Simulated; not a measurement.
**Cd2S under changes of volume**

One of the cells (26.333 Å³/atom); the others are scaled copies at fixed shape and fractional positions:

```xyz
3
Lattice="3.9627 0.0000 0.0000 -1.9813 3.4318 0.0000 0.0000 0.0000 5.8092" Properties=species:S:1:pos:R:3 pbc="T T T"
Cd    0.0000    2.2878    5.4183
Cd    1.9813    1.1439    3.3620
S     0.0000    2.2878    2.1245
```

The cell comes from a database or a generator and needn't be the stable form of this composition.

* Program: an electronic-structure code
* Functional: PBE
* Potentials or basis: all-electron LAPW, scalar-relativistic
* Cutoff: 249 eV (chosen from the basis error)
* Basis error allowed: 0.001 eV/atom
* k mesh: 8 × 8 × 5
* Occupations: fermi-dirac, width 0.05 eV
* Spin: no spin polarisation

```tsv
volume (Å³/atom)	energy over the lowest point (meV/atom)	pressure (GPa)	gap on the mesh (eV)	largest force (eV/Å)
24.753	?	?	?	?
25.280	5.36	1.8	0.21	0.084
25.806	1.12	0.8	0.22	0.003
26.333	0.00	-0.1	0.24	0.072
26.860	1.66	-0.9	0.25	0.143
27.386	5.80	-1.6	0.27	0.209
27.913	12.14	-2.2	0.29	0.270
```

Problem. What does the run at 24.753 Å³/atom give?

Solution. Energy over the lowest point 13.11 meV/atom; pressure 2.9 GPa; gap on the mesh 0.21 eV; largest force 0.171 eV/Å.

Worked out: A Birch-Murnaghan fit of order 3 (a polynomial in V^(-2/3)) to the other rows has its minimum at 26.27 Å³/atom with B0 = V·E''(V) = 43 GPa and B' = 4.8 at fixed shape and positions, which overstates the stiffness. It gives 13.13 meV/atom at 24.753 Å³/atom, against the run's 13.11, and -dE/dV = 2.9 GPa, against 2.9. A straight line through the other rows of the gap, of slope 0.806 eV per unit of ln V, extrapolates to 0.19 eV, against the run's 0.21.

Energies are extrapolated to zero smearing.

Caveats: an odd mesh through Γ misses points on the zone boundary, where band edges often lie. Spin-orbit coupling on Cd is left out.

Cost: 7 timed runs behind this (PBE single point; inputs of 3 atoms) needed 18 to 21 s of wall time each (median 20 s), on 2 threads of Arm Neoverse V2. Launch command: `dft run input.yaml --threads 2 --pin off --max-ram 6144MiB --backend cpu --events-out ev --progress --plain --runs-dir out`. The hosts were shared, so the times are rough. The program was a development build.
